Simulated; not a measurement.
**AlGaH+ (triplet): correlated methods under varied settings**

Aim: run AlGaH+ (triplet) at one geometry under a spread of methods and options, and see what each costs and gives.

Program: an electronic-structure code, Gaussian basis. Level of theory: the settings change from run to run. These are calculated values, not measurements.

17 further runs of the same task are left out: 9 that didn't finish, 8 set aside as unsound or not needed.

### Step 1. The system

The geometry is a PBE0/def2-TZVP stationary point (not a proven minimum) of the parent state, kept for this charge and spin. No spin-orbit coupling is included. The filled d shell of Ga may be among the frozen orbitals whatever the setting's name suggests; the logs give the count.

3 atoms, charge 1, spin multiplicity 3.

Atoms are counted from 1 here; the program's logs count them from 0.

Bond lengths: Al1–Ga2 2.671 Å, Al1–H3 1.622 Å. Angles: Ga2–Al1–H3 180.0°.

### Step 2. MP2 on UHF/def2-SVP

Contents of in.yaml:

```yaml
crystal:
  periodic: [false, false, false]
  atoms:
    - {symbol: Al, position_ang: [0.000000, 0.000000, 0.349567]}
    - {symbol: Ga, position_ang: [0.000000, 0.000000, -2.320933]}
    - {symbol: H, position_ang: [0.000000, 0.000000, 1.971367]}
basis:
  gaussian: {orbitals: def2-SVP}
total_charge: 1
magnetization: {spin_polarized: true, initial_magnetization: 2}
correlation: {method: mp2, electrons: outside_noble_gas}
output: {forces: true}
```

On the command line:

```bash
dft run in.yaml --threads 1 --pin off --events-out ev --progress --plain --max-ram 2393MiB
```

What it wrote:

```text
Functional definition: HF
  name "HF"
  cite "Fock, Z. Phys. 61, 126 (1930) doi:10.1007/BF01340294"
  parent pbe
  exchange = exact_x
  correlation = 0
530 factors; integrals over basis functions are off by at most 1.1e-3 eV
mean field evaluation 1: about -58915.0759 eV, gradient 6.1e0 eV
mean field evaluation 2: about -58915.0795 eV, gradient 6.1e0 eV
mean field evaluation 4: about -58915.8475 eV, gradient 1.1e0 eV
mean field evaluation 8: about -58915.8986 eV, gradient 2.1e-1 eV
mean field evaluation 16: about -58915.9021 eV, gradient 2.2e-6 eV
mean field evaluation 32: about -58915.9021 eV, gradient 1.7e-6 eV
mean field -58915.90212772 eV, -2165.1194685610 hartree, gradient 2.8e-6 eV, S^2 2.046162; 5 other end points of the search recorded, 0 dependent functions left out
19 core orbitals not correlated: weight in the atoms' cores, before any rotation towards them, 1.000 or more for the frozen orbitals, at most 0.000 for the correlated occupied ones
reference -58915.90212772 eV, -2165.1194685610 hartree; 4, 2 occupied and 32, 34 virtual orbitals, 530 factors
second order -1.85486992 eV of doubles, -0.00000000 eV of singles
the calculation of the forces begins
Total energy: -58917.75699764 eV, -2165.1876337732 hartree
Atom 0 at     0.000000     0.000000     0.349567 Å, force    -0.000000     0.000000     0.089252 eV/Å
Atom 1 at     0.000000     0.000000    -2.320933 Å, force     0.000000    -0.000000     0.698583 eV/Å
Atom 2 at     0.000000     0.000000     1.971367 Å, force     0.000000    -0.000000    -0.787835 eV/Å
Dipole moment:     0.000000    -0.000000     0.463877 e Å
```

It took 3 s on 1 thread of Intel Xeon Platinum 8259CL at 2.50GHz, shared host.

From the report: ⟨S²⟩ of the determinant 2.046 (pure triplet: 2.00).

### Step 3. NEVPT2(2,4)/6-31G

Contents of in.yaml:

```yaml
crystal:
  periodic: [false, false, false]
  atoms:
    - {symbol: Al, position_ang: [0.000000, 0.000000, 0.349567]}
    - {symbol: Ga, position_ang: [0.000000, 0.000000, -2.320933]}
    - {symbol: H, position_ang: [0.000000, 0.000000, 1.971367]}
basis:
  gaussian: {orbitals: 6-31G}
total_charge: 1
magnetization: {spin_polarized: false, initial_magnetization: 2}
correlation: {method: sc_nevpt2, electrons: outside_noble_gas, active_space: {window: {electrons: 2, orbitals: 4}}}
```

Launched as before.

What it wrote:

```text
Functional definition: HF
  name "HF"
  cite "Fock, Z. Phys. 61, 126 (1930) doi:10.1007/BF01340294"
  parent pbe
  exchange = exact_x
  correlation = 0
420 factors; integrals over basis functions are off by at most 2.1e-4 eV
mean field evaluation 1: about -58914.4852 eV, gradient 4.8e0 eV
mean field evaluation 2: about -58914.5044 eV, gradient 4.8e0 eV
mean field evaluation 4: about -58914.9711 eV, gradient 1.3e0 eV
mean field evaluation 8: about -58915.0263 eV, gradient 2.8e-1 eV
mean field evaluation 16: about -58915.0551 eV, gradient 6.7e-7 eV
mean field evaluation 32: about -58915.0551 eV, gradient 4.4e-2 eV
mean field -58915.05514328 eV, -2165.0883424568 hartree, gradient 5.4e-6 eV, S^2 2.000000; 5 other end points of the search recorded, 0 dependent functions left out
reference -58915.05514328 eV, -2165.0883424568 hartree; 23, 21 occupied and 21, 23 virtual orbitals, 420 factors
state -58915.20469002 eV, -2165.0938381982 hartree
state -58915.20469002 eV, -2165.0938381982 hartree; corrected -58916.41880298 eV, -2165.1384560266 hartree
Total energy: -58916.41880298 eV, -2165.1384560266 hartree
```

Run time: 4.7 s. Hardware: 1 thread of Intel Xeon Platinum 8259CL at 2.50GHz, shared host.

From the report: 8 determinants; active occupations 0.98, 0.98, 0.02, 0.02.

### Step 4. MP2 on ROHF/6-31G

Edit in.yaml of step 3 so:

```diff
@@ -10,2 +10,3 @@
 magnetization: {spin_polarized: false, initial_magnetization: 2}
-correlation: {method: sc_nevpt2, electrons: outside_noble_gas, active_space: {window: {electrons: 2, orbitals: 4}}}
+correlation: {method: mp2, electrons: outside_noble_gas}
+scf: {lower_state_search: full}
```

Launched as before.

What it wrote, shortened:

```text
Functional definition: HF
  name "HF"
  cite "Fock, Z. Phys. 61, 126 (1930) doi:10.1007/BF01340294"
  parent pbe
[...]
420 factors; integrals over basis functions are off by at most 2.1e-4 eV
[...]
mean field -58915.05514328 eV, -2165.0883424568 hartree, gradient 5.4e-6 eV, S^2 2.000000; 10 other end points of the search recorded, 0 dependent functions left out
[...]
19 core orbitals not correlated: weight in the atoms' cores, before any rotation towards them, 0.999 or more for the frozen orbitals, at most 0.000 for the correlated occupied ones
reference -58915.05514328 eV, -2165.0883424568 hartree; 4, 2 occupied and 21, 23 virtual orbitals, 420 factors
second order -1.23405412 eV of doubles, -0.05453460 eV of singles
Total energy: -58916.34373200 eV, -2165.1356972188 hartree
```

It took 3.5 s on 1 thread of Intel Xeon Platinum 8259CL at 2.50GHz, shared host.

### Step 5. NEVPT2(6,5)/6-31G

Edit in.yaml of step 4 so:

```diff
@@ -10,3 +10,2 @@
 magnetization: {spin_polarized: false, initial_magnetization: 2}
-correlation: {method: mp2, electrons: outside_noble_gas}
-scf: {lower_state_search: full}
+correlation: {method: sc_nevpt2, electrons: outside_noble_gas, active_space: {window: {electrons: 6, orbitals: 5}}}
```

Launched as before.

What it wrote:

```text
Functional definition: HF
  name "HF"
  cite "Fock, Z. Phys. 61, 126 (1930) doi:10.1007/BF01340294"
  parent pbe
  exchange = exact_x
  correlation = 0
420 factors; integrals over basis functions are off by at most 2.1e-4 eV
mean field evaluation 1: about -58914.4852 eV, gradient 4.8e0 eV
mean field evaluation 2: about -58914.5044 eV, gradient 4.8e0 eV
mean field evaluation 4: about -58914.9711 eV, gradient 1.3e0 eV
mean field evaluation 8: about -58915.0263 eV, gradient 2.8e-1 eV
mean field evaluation 16: about -58915.0551 eV, gradient 6.7e-7 eV
mean field evaluation 32: about -58915.0551 eV, gradient 4.4e-2 eV
mean field -58915.05514328 eV, -2165.0883424568 hartree, gradient 5.4e-6 eV, S^2 2.000000; 5 other end points of the search recorded, 0 dependent functions left out
reference -58915.05514328 eV, -2165.0883424568 hartree; 23, 21 occupied and 21, 23 virtual orbitals, 420 factors
state -58915.60274540 eV, -2165.1084664637 hartree
state -58915.60274540 eV, -2165.1084664637 hartree; corrected -58916.48774797 eV, -2165.1409897084 hartree
Total energy: -58916.48774797 eV, -2165.1409897084 hartree
```

Run time: 4.9 s. Hardware: 1 thread of Intel Xeon Platinum 8259CL at 2.50GHz, shared host.

From the report: 48 determinants; active occupations 2.00, 1.96, 1.00, 1.00, 0.04.

### Step 6. MP2 on UHF/cc-pVDZ

Contents of in.yaml:

```yaml
crystal:
  periodic: [false, false, false]
  atoms:
    - {symbol: Al, position_ang: [0.000000, 0.000000, 0.349567]}
    - {symbol: Ga, position_ang: [0.000000, 0.000000, -2.320933]}
    - {symbol: H, position_ang: [0.000000, 0.000000, 1.971367]}
basis:
  gaussian: {orbitals: cc-pVDZ}
total_charge: 1
magnetization: {spin_polarized: true, initial_magnetization: 2}
correlation: {method: mp2, electrons: outside_noble_gas}
accuracy: high
scf: {lower_state_search: off}
```

Launched as before.

What it wrote, shortened:

```text
Functional definition: HF
  name "HF"
  cite "Fock, Z. Phys. 61, 126 (1930) doi:10.1007/BF01340294"
  parent pbe
[...]
958 factors; integrals over basis functions are off by at most 4.4e-9 eV
[...]
mean field -58924.07028428 eV, -2165.4196427779 hartree, gradient 1.6e-8 eV, S^2 2.048117; 0 other end points of the search recorded, 0 dependent functions left out
19 core orbitals not correlated: weight in the atoms' cores, before any rotation towards them, 1.000 or more for the frozen orbitals, at most 0.000 for the correlated occupied ones
reference -58924.07028428 eV, -2165.4196427779 hartree; 4, 2 occupied and 27, 29 virtual orbitals, 958 factors
second order -1.84695185 eV of doubles, -0.00000000 eV of singles
Total energy: -58925.91723613 eV, -2165.4875170064 hartree
Checks for a lower state left out: stability, starts, cluster_reference, orbital_swaps, neighbouring_geometries, increment
```

Run time: 1.8 s. Hardware: 1 thread of Intel Xeon Platinum 8259CL at 2.50GHz, shared host.

From the report: ⟨S²⟩ of the determinant 2.048 (pure triplet: 2.00).

### Step 7. BCCD on ROHF/6-31G

Contents of in.yaml:

```yaml
crystal:
  periodic: [false, false, false]
  atoms:
    - {symbol: Al, position_ang: [0.000000, 0.000000, 0.349567]}
    - {symbol: Ga, position_ang: [0.000000, 0.000000, -2.320933]}
    - {symbol: H, position_ang: [0.000000, 0.000000, 1.971367]}
basis:
  gaussian: {orbitals: 6-31G}
total_charge: 1
magnetization: {spin_polarized: false, initial_magnetization: 2}
correlation: {method: bccd, electrons: outside_noble_gas}
scf: {omitted_lower_state_checks: [cluster_reference]}
```

Same command.

What it wrote, shortened:

```text
Functional definition: HF
  name "HF"
  cite "Fock, Z. Phys. 61, 126 (1930) doi:10.1007/BF01340294"
  parent pbe
[...]
420 factors; integrals over basis functions are off by at most 2.1e-4 eV
[...]
mean field -58915.05514328 eV, -2165.0883424568 hartree, gradient 5.4e-6 eV, S^2 2.000000; 5 other end points of the search recorded, 0 dependent functions left out
19 core orbitals not correlated: weight in the atoms' cores, before any rotation towards them, 0.999 or more for the frozen orbitals, at most 0.000 for the correlated occupied ones
reference -58915.05514328 eV, -2165.0883424568 hartree; 4, 2 occupied and 21, 23 virtual orbitals, 420 factors
second order -1.23405412 eV of doubles, -0.05453460 eV of singles
cycle   1  -1.67785214 eV  change   -3.9e-1 eV  update   7.7e-2
[...]
cycle  13  -1.97702493 eV  change    4.2e-7 eV  update   3.0e-6
Total energy: -58917.03216821 eV, -2165.1609967829 hartree
Checks for a lower state left out: cluster_reference
```

Wall time 2.2 s (1 thread of Intel Xeon Platinum 8259CL at 2.50GHz, shared host).

From the report: correlation -1.9770 eV; largest double amplitude 0.11.

### Step 8. BCCD(T) on ROHF/def2-SVP

Contents of in.yaml:

```yaml
crystal:
  periodic: [false, false, false]
  atoms:
    - {symbol: Al, position_ang: [0.000000, 0.000000, 0.349567]}
    - {symbol: Ga, position_ang: [0.000000, 0.000000, -2.320933]}
    - {symbol: H, position_ang: [0.000000, 0.000000, 1.971367]}
basis:
  gaussian: {orbitals: def2-SVP}
total_charge: 1
magnetization: {spin_polarized: false, initial_magnetization: 2}
correlation: {method: bccd_t, electrons: outside_noble_gas}
```

Same command.

What it wrote, shortened:

```text
Functional definition: HF
  name "HF"
  cite "Fock, Z. Phys. 61, 126 (1930) doi:10.1007/BF01340294"
  parent pbe
[...]
530 factors; integrals over basis functions are off by at most 1.1e-3 eV
[...]
mean field -58915.70699044 eV, -2165.1122973983 hartree, gradient 6.7e-6 eV, S^2 2.000000; 12 other end points of the search recorded, 0 dependent functions left out
[...]
determinant -58915.70699044 eV, -2165.1122973983 hartree, with singles and doubles -58918.45629163 eV, -2165.2133323532 hartree
determinant -58913.50258577 eV, -2165.0312870209 hartree, with singles and doubles -58916.20784164 eV, -2165.1307033401 hartree
determinant -58913.16508412 eV, -2165.0188840638 hartree, with singles and doubles -58916.18851337 eV, -2165.1299930393 hartree
determinant -58912.91013584 eV, -2165.0095148875 hartree, with singles and doubles -58916.01074459 eV, -2165.1234601571 hartree
19 core orbitals not correlated: weight in the atoms' cores, before any rotation towards them, 1.000 or more for the frozen orbitals, at most 0.000 for the correlated occupied ones
reference -58915.70699044 eV, -2165.1122973983 hartree; 4, 2 occupied and 32, 34 virtual orbitals, 530 factors
second order -2.00418358 eV of doubles, -0.08222177 eV of singles
cycle   1  -2.75552243 eV  change   -6.2e-3 eV  update   6.2e-3
[...]
cycle  11  -2.75245399 eV  change   -2.6e-7 eV  update   5.0e-6
perturbative correction -0.09133899 eV, -0.0033566461 hartree
Total energy: -58918.55078343 eV, -2165.2168048628 hartree
```

Run time: 7.5 s. Hardware: 1 thread of Intel Xeon Platinum 8259CL at 2.50GHz, shared host.

From the report: correlation -2.8438 eV; largest double amplitude 0.10.

### Step 9. CCSDT(Q)/B on UHF/cc-pVDZ

Contents of in.yaml:

```yaml
crystal:
  periodic: [false, false, false]
  atoms:
    - {symbol: Al, position_ang: [0.000000, 0.000000, 0.349567]}
    - {symbol: Ga, position_ang: [0.000000, 0.000000, -2.320933]}
    - {symbol: H, position_ang: [0.000000, 0.000000, 1.971367]}
basis:
  gaussian: {orbitals: cc-pVDZ}
total_charge: 1
magnetization: {spin_polarized: true, initial_magnetization: 2}
correlation: {method: ccsdt_q_b, electrons: outside_noble_gas, diis_vectors: 4}
```

Launched as before.

What it wrote, shortened:

```text
Functional definition: HF
  name "HF"
  cite "Fock, Z. Phys. 61, 126 (1930) doi:10.1007/BF01340294"
  parent pbe
[...]
939 factors; integrals over basis functions are off by at most 1.5e-7 eV
[...]
mean field -58924.07028425 eV, -2165.4196427770 hartree, gradient 1.4e-6 eV, S^2 2.048117; 7 other end points of the search recorded, 0 dependent functions left out
determinant -58924.07028425 eV, -2165.4196427770 hartree, with singles and doubles -58926.67201700 eV, -2165.5152546919 hartree
determinant -58921.77424534 eV, -2165.3352649033 hartree, with singles and doubles -58924.36209108 eV, -2165.4303664799 hartree
determinant -58921.47070553 eV, -2165.3241100208 hartree, with singles and doubles -58924.36182861 eV, -2165.4303568345 hartree
determinant -58921.21917506 eV, -2165.3148664468 hartree, with singles and doubles -58924.21712395 eV, -2165.4250390364 hartree
19 core orbitals not correlated: weight in the atoms' cores, before any rotation towards them, 1.000 or more for the frozen orbitals, at most 0.000 for the correlated occupied ones
reference -58924.07028425 eV, -2165.4196427770 hartree; 4, 2 occupied and 27, 29 virtual orbitals, 939 factors
second order -1.84695184 eV of doubles, -0.00000000 eV of singles
cycle   1  -2.31921659 eV  change   -4.7e-1 eV  update   8.0e-2
[...]
cycle  22  -2.72002812 eV  change   -2.7e-7 eV  update   3.8e-7
perturbative correction -0.00377256 eV, -0.0001386389 hartree
Total energy: -58926.79408493 eV, -2165.5197406055 hartree
```

Wall time 11 s (1 thread of Intel Xeon Platinum 8259CL at 2.50GHz, shared host).

From the report: ⟨S²⟩ of the determinant 2.048 (pure triplet: 2.00); correlation -2.7238 eV; T1 0.030; largest double amplitude 0.11.

### Step 10. BCCD on UHF/6-31G

Edit in.yaml of step 9 so:

```diff
@@ -7,5 +7,7 @@
 basis:
-  gaussian: {orbitals: cc-pVDZ}
+  gaussian: {orbitals: 6-31G}
 total_charge: 1
 magnetization: {spin_polarized: true, initial_magnetization: 2}
-correlation: {method: ccsdt_q_b, electrons: outside_noble_gas, diis_vectors: 4}
+correlation: {method: bccd, electrons: outside_noble_gas}
+accuracy: high
+output: {forces: true}
```

The command is unchanged.

What it wrote, shortened:

```text
Functional definition: HF
  name "HF"
  cite "Fock, Z. Phys. 61, 126 (1930) doi:10.1007/BF01340294"
  parent pbe
[...]
729 factors; integrals over basis functions are off by at most 1.3e-8 eV
[...]
mean field -58915.21122682 eV, -2165.0940784213 hartree, gradient 4.2e-8 eV, S^2 2.043038; 7 other end points of the search recorded, 0 dependent functions left out
determinant -58915.21122682 eV, -2165.0940784213 hartree, with singles and doubles -58917.03504167 eV, -2165.1611023809 hartree
determinant -58912.89035410 eV, -2165.0087879217 hartree, with singles and doubles -58914.63872864 eV, -2165.0730395011 hartree
determinant -58912.79883224 eV, -2165.0054245557 hartree, with singles and doubles -58914.88823561 eV, -2165.0822087131 hartree
determinant -58912.37285072 eV, -2164.9897700236 hartree, with singles and doubles -58914.47651681 eV, -2165.0670783262 hartree
19 core orbitals not correlated: weight in the atoms' cores, before any rotation towards them, 0.999 or more for the frozen orbitals, at most 0.000 for the correlated occupied ones
reference -58915.21122682 eV, -2165.0940784213 hartree; 4, 2 occupied and 21, 23 virtual orbitals, 729 factors
second order -1.16091136 eV of doubles, -0.00000000 eV of singles
cycle   1  -1.82132899 eV  change   -3.7e-2 eV  update   1.3e-2
[...]
cycle  25  -1.82455627 eV  change   1.1e-10 eV  update  1.9e-10
[...]
Total energy: -58917.03578309 eV, -2165.1611296275 hartree
Atom 0 at     0.000000     0.000000     0.349567 Å, force    -0.000000    -0.000000     0.042972 eV/Å
Atom 1 at     0.000000     0.000000    -2.320933 Å, force     0.000000     0.000000     0.001608 eV/Å
Atom 2 at     0.000000     0.000000     1.971367 Å, force    -0.000000     0.000000    -0.044579 eV/Å
Dipole moment:    -0.000000     0.000000     0.320373 e Å
```

It took 10 s on 1 thread of Intel Xeon Platinum 8259CL at 2.50GHz, shared host.

From the report: ⟨S²⟩ of the determinant 2.043 (pure triplet: 2.00); correlation -1.8246 eV; largest double amplitude 0.11.

### Step 11. The runs in one table

Where basis and cores are those of an earlier FCI/6-31G run (-58917.1012 eV), and the state is the same kind, the miss against it is given.

| level | correlated | functions | energy (eV) | from FCI (meV) | time |
| --- | --- | --- | --- | --- | --- |
| MP2 on UHF/def2-SVP | outside noble gas | 55 | -58917.7570 |  | 3 s |
| NEVPT2(2,4)/6-31G | outside noble gas | 44 | -58916.4188 | 682.4 | 4.7 s |
| MP2 on ROHF/6-31G | outside noble gas | 44 | -58916.3437 | 757.5 | 3.5 s |
| NEVPT2(6,5)/6-31G | outside noble gas | 44 | -58916.4877 | 613.5 | 4.9 s |
| MP2 on UHF/cc-pVDZ | outside noble gas | 50 | -58925.9172 |  | 1.8 s |
| BCCD on ROHF/6-31G | outside noble gas | 44 | -58917.0322 | 69.1 | 2.2 s |
| BCCD(T) on ROHF/def2-SVP | outside noble gas | 55 | -58918.5508 |  | 7.5 s |
| CCSDT(Q)/B on UHF/cc-pVDZ | outside noble gas | 50 | -58926.7941 |  | 11 s |
| BCCD on UHF/6-31G | outside noble gas | 44 | -58917.0358 | 65.4 | 10 s |

### Step 12. Results

| quantity | value |
| --- | --- |
| runs | 9 |
| quickest | MP2 on UHF/cc-pVDZ, 1.8 s |
| slowest | CCSDT(Q)/B on UHF/cc-pVDZ, 11 s |

**Reading.** Total energies in different bases, with other cores or another treatment of relativity can't be set against each other. CCSDT(Q)/B on UHF/cc-pVDZ took 6 times as long as MP2 on UHF/cc-pVDZ; the jobs differ in more than the method. Among the correlated runs with a miss given, it spans +65 to +757 meV.
